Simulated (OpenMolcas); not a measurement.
# Pa³⁺ among point charges: CASSCF and CASPT2 levels and susceptibility, part 2 of 2

How does a field of 8 point charges split the states of Pa³⁺, and what χT follows?

OpenMolcas 26.06; ANO-RCC-VTZP, DKH2, active space 2 electrons in 7 orbitals (5f), orbitals: highest spin of each parity. Surroundings: 8 point charges of -1.5 e arranged as a cube (Oh), 3.08 Å from the ion. Earlier steps stand in the parts before.

## 6. CASPT2: IPEA 0.25, imaginary shift 0.1 (closed shells correlated: 6s 6p)

File a.inp:

```
>>> COPY JOB001 $Project.JobIph
&CASPT2
Multistate=21 1 2 3 4 5 6 7 8 9 10 11 12 13 14 15 16 17 18 19 20 21
NoMult
Frozen=20 19
IPEA=0.25
Imaginary=0.1
MaxIter=60
WThr=0.0 0.3 0.05
PrWF=0.5
NoMix
>>> COPY JOB002 $Project.JobIph
&CASPT2
Multistate=28 1 2 3 4 5 6 7 8 9 10 11 12 13 14 15 16 17 18 19 20 21 22
23 24 25 26 27 28
NoMult
Frozen=20 19
IPEA=0.25
Imaginary=0.1
MaxIter=60
WThr=0.0 0.3 0.05
PrWF=0.5
NoMix
```

On the command line:

```sh
$ OMP_NUM_THREADS=1 MOLCAS_MEM=2252 MOLCAS_PROJECT=a pymolcas a.inp > a.log
```

Log:

```text
Orbital specifications:
      -----------------------

      Symmetry species                           1   2
                                                ag  au
      Frozen orbitals                           20  19
      Inactive orbitals                          1   3
      Active orbitals                            0   7
      Secondary orbitals                        36  34
      Deleted orbitals                           0   0
      Number of basis functions                 57  63
Type of calculation                        SS-CASPT2
      Fock operator                              state-specific
      IPEA shift                                 0.25
      Real shift                                 0.00
      Imaginary shift                            0.10
      The input orbitals will be transformed to quasi-canonical
Reference energy:      -27182.6835647314
      E2 (Non-variational):      -0.2459411948
      Shift correction:          -0.0002551263
      E2 (Variational):          -0.2461963211
      Total energy:          -27182.9297610525
      Residual norm:              0.0000009957
      Reference weight:           0.93377
      Contributions to the CASPT2 correlation energy
      Active & Virtual Only:         -0.0056427352
      One Inactive Excited:          -0.0910913902
      Two Inactive Excited:          -0.1492070695
Reference energy:      -27182.6835647314
      E2 (Non-variational):      -0.2459069820
      Shift correction:          -0.0002547170
      E2 (Variational):          -0.2461616991
      Total energy:          -27182.9297264305
      Residual norm:              0.0000003875
      Reference weight:           0.93381
      Contributions to the CASPT2 correlation energy
      Active & Virtual Only:         -0.0056429182
      One Inactive Excited:          -0.0910570835
      Two Inactive Excited:          -0.1492069803
::    CASPT2 Root  1     Total energy: -27182.92976105
::    CASPT2 Root  2     Total energy: -27182.92972643
::    CASPT2 Root  3     Total energy: -27182.92965555
::    CASPT2 Root  4     Total energy: -27182.92908592
::    CASPT2 Root  5     Total energy: -27182.92916636
::    CASPT2 Root  6     Total energy: -27182.92698522
::    CASPT2 Root  7     Total energy: -27182.92696773
::    CASPT2 Root  8     Total energy: -27182.92695823
::    CASPT2 Root  9     Total energy: -27182.92767658
::    CASPT2 Root 10     Total energy: -27182.92769459
::    CASPT2 Root 11     Total energy: -27182.92767812
::    CASPT2 Root 12     Total energy: -27182.91871431
::    CASPT2 Root 13     Total energy: -27182.91561157
::    CASPT2 Root 14     Total energy: -27182.91560836
::    CASPT2 Root 15     Total energy: -27182.91561847
::    CASPT2 Root 16     Total energy: -27182.91453615
::    CASPT2 Root 17     Total energy: -27182.91444891
::    CASPT2 Root 18     Total energy: -27182.91454155
::    CASPT2 Root 19     Total energy: -27182.86626347
::    CASPT2 Root 20     Total energy: -27182.86655386
::    CASPT2 Root 21     Total energy: -27182.86656569
Orbital specifications:
      -----------------------

      Symmetry species                           1   2
                                                ag  au
      Frozen orbitals                           20  19
      Inactive orbitals                          1   3
      Active orbitals                            0   7
      Secondary orbitals                        36  34
      Deleted orbitals                           0   0
      Number of basis functions                 57  63
Type of calculation                        SS-CASPT2
      Fock operator                              state-specific
      IPEA shift                                 0.25
      Real shift                                 0.00
      Imaginary shift                            0.10
      The input orbitals will be transformed to quasi-canonical
Reference energy:      -27182.6608882551
      E2 (Non-variational):      -0.2513074041
      Shift correction:          -0.0009606024
      E2 (Variational):          -0.2522680065
      Total energy:          -27182.9131562616
      Residual norm:              0.0000004434
      Reference weight:           0.92273
      Contributions to the CASPT2 correlation energy
      Active & Virtual Only:         -0.0131035402
      One Inactive Excited:          -0.0890870209
      Two Inactive Excited:          -0.1491168430
Reference energy:      -27182.6608882551
      E2 (Non-variational):      -0.2512946958
      Shift correction:          -0.0009657077
      E2 (Variational):          -0.2522604034
      Total energy:          -27182.9131486585
      Residual norm:              0.0000004498
      Reference weight:           0.92272
      Contributions to the CASPT2 correlation energy
      Active & Virtual Only:         -0.0131115042
      One Inactive Excited:          -0.0890660588
      Two Inactive Excited:          -0.1491171327
::    CASPT2 Root  1     Total energy: -27182.91315626
::    CASPT2 Root  2     Total energy: -27182.91314866
::    CASPT2 Root  3     Total energy: -27182.91303339
::    CASPT2 Root  4     Total energy: -27182.91257632
::    CASPT2 Root  5     Total energy: -27182.91265703
::    CASPT2 Root  6     Total energy: -27182.90962507
::    CASPT2 Root  7     Total energy: -27182.90928919
::    CASPT2 Root  8     Total energy: -27182.90930031
::    CASPT2 Root  9     Total energy: -27182.91054552
::    CASPT2 Root 10     Total energy: -27182.89018556
::    CASPT2 Root 11     Total energy: -27182.88975968
::    CASPT2 Root 12     Total energy: -27182.88610560
::    CASPT2 Root 13     Total energy: -27182.88605914
::    CASPT2 Root 14     Total energy: -27182.88615224
::    CASPT2 Root 15     Total energy: -27182.86621342
::    CASPT2 Root 16     Total energy: -27182.86678729
::    CASPT2 Root 17     Total energy: -27182.86239559
::    CASPT2 Root 18     Total energy: -27182.86222127
::    CASPT2 Root 19     Total energy: -27182.86238885
::    CASPT2 Root 20     Total energy: -27182.86757784
::    CASPT2 Root 21     Total energy: -27182.86332617
::    CASPT2 Root 22     Total energy: -27182.86325587
::    CASPT2 Root 23     Total energy: -27182.86348203
::    CASPT2 Root 24     Total energy: -27182.86285187
::    CASPT2 Root 25     Total energy: -27182.86135782
::    CASPT2 Root 26     Total energy: -27182.86123314
::    CASPT2 Root 27     Total energy: -27182.86178361
::    CASPT2 Root 28     Total energy: -27182.78539806
```

Time for this run: 32 s (1 thread, shared host).

SS-CASPT2: lowest energy less the reference's lowest, -0.2461 hartree; reference weights 0.846 to 0.934, a spread that points to intruder states, a small active space or orbitals unfit for some roots.

Spin-free states, with their symmetry labels:

```tsv
state	degeneracy	E (cm-1)	free-ion L (%)
3T1	3	0	H (100)
3E	2	129	H (100)
3T2	3	446	H (99)
3T1	3	602	H (100)
3A2	1	2414	F (100)
3T2	3	3095	F (99)
3T1	3	3337	F (99)
1T2	3	3644	G (100)
1E	2	3753	G (100)
1A1	1	4207	G (99)
1T1	3	4457	G (100)
1E	2	8722	D (99)
1T2	3	9571	D (97)
1A2	1	13637	I (100)
1E	2	13874	I (99)
3T1	3	13883	P (100)
1T2	3	14564	I (98)
1T2	3	14788	I (99)
1T1	3	14902	I (100)
1A1	1	14909	I (99)
1A1	1	31674	S (100)
```

With spin-orbit coupling:

| E (cm-1) | Degeneracy | Label | 2S+1 | J | abs mJ (%) |
| --- | --- | --- | --- | --- | --- |
| 0 | 3 | T2 | 3 | 4.00 | 3 (58) |
| 260 | 2 | E | 3 | 3.99 | 2 (50) |
| 430 | 3 | T1 | 3 | 4.00 | 1 (58) |
| 530 | 1 | A1 | 3 | 4.00 | 0 (58) |
| 4050 | 3 | T2 | 3 | 2.09 | 1 (66) |
| 4160 | 2 | E | 3 | 2.01 | 2 (50) |
| 5130 | 2 | E | 3 | 4.99 | 2 (50) |
| 5130 | 3 | T1 | 3 | 4.99 | 3 (59) |
| 5440 | 3 | T2 | 3 | 4.96 | 2 (33) |
| 5480 | 3 | T1 | 3 | 5.00 | 5 (34) |
| 7670 | 3 | T2 | 3 | 3.74 | 3 (49) |
| 8010 | 1 | A2 | 3 | 3.06 | 2 (100) |
| 8040 | 2 | E | 3 | 4.01 | 2 (50) |
| 8120 | 3 | T1 | 3 | 3.25 | 3 (35) |
| 8140 | 3 | T2 | 3 | 3.34 | 3 (34) |
| 8240 | 1 | A1 | 3 | 4.07 | 0 (57) |
| 8420 | 3 | T1 | 3 | 3.87 | 1 (50) |
| 9560 | 1 | A1 | 3 | 5.95 | 4 (86) |
| 9640 | 3 | T1 | 3 | 5.95 | 4 (33) |
| 9660 | 3 | T2 | 3 | 5.99 | 5 (42) |
| 9930 | 1 | A2 | 3 | 5.96 | 2 (69) |
| 10020 | 2 | E | 3 | 5.98 | 0 (44) |
| 10030 | 3 | T2 | 3 | 5.97 | 1 (53) |
| 13680 | 3 | T2 | 3 | 3.98 | 3 (57) |

Powder χT (cm³ K/mol): 1.06 at 2 K, 1.07 at 5 K, 1.09 at 10 K, 1.11 at 20 K, 1.19 at 50 K, 1.32 at 100 K, 1.42 at 150 K, 1.49 at 200 K, 1.54 at 250 K, 1.58 at 300 K.

## 7. The methods side by side

A. CASSCF
B. SS-CASPT2, IPEA 0.25, imaginary shift 0.1 (closed shells correlated: 6s 6p)

```tsv
method	ground state	first state of that spin (cm-1)	first gap with spin-orbit (cm-1)	χT at 300 K
A	3T1	3E 55.59	357.8	1.54
B	3T1	3E 129.1	261.6	1.58
```

## 8. Results

The summary covers parts 1 to 2.

| quantity | value |
| --- | --- |
| method | SS-CASPT2, IPEA 0.25, imaginary shift 0.1 (closed shells correlated: 6s 6p) |
| spin-free ground state | 3T1, 3-fold in its orbital part |
| first state of the same spin within the active space | 3E at 129 cm⁻¹ |
| lowest level | 3-fold T2 |
| next level | 261.6 cm⁻¹ |
| χT at 300 K | 1.58 cm³ K/mol |
| effective moment at 300 K | 3.56 μB |

Cost by method:

```tsv
method	time of its own steps	time with the reference
A. CASSCF	11 s	11 s
B. SS-CASPT2, IPEA 0.25, imaginary shift 0.1, +6s 6p	32 s	42 s
```

Times are of one thread on a shared host.

The spin-free ground state (3T1) comes to 100 % from free-ion H terms and keeps the highest spin of the shell. The singlets rest on orbitals optimised for another spin in at least one step, which raises them against the optimised states. CASPT2 does not keep the components of a term degenerate, and the means are used. Reference weights range from 0.85 to 0.93, which points to intruder states or a small active space for some roots. This is an electrostatic model: the charges have no orbitals.

Of two timed runs behind this, the shorter took 11 s of wall time and the longer 32 s, on one thread (processor not recorded).
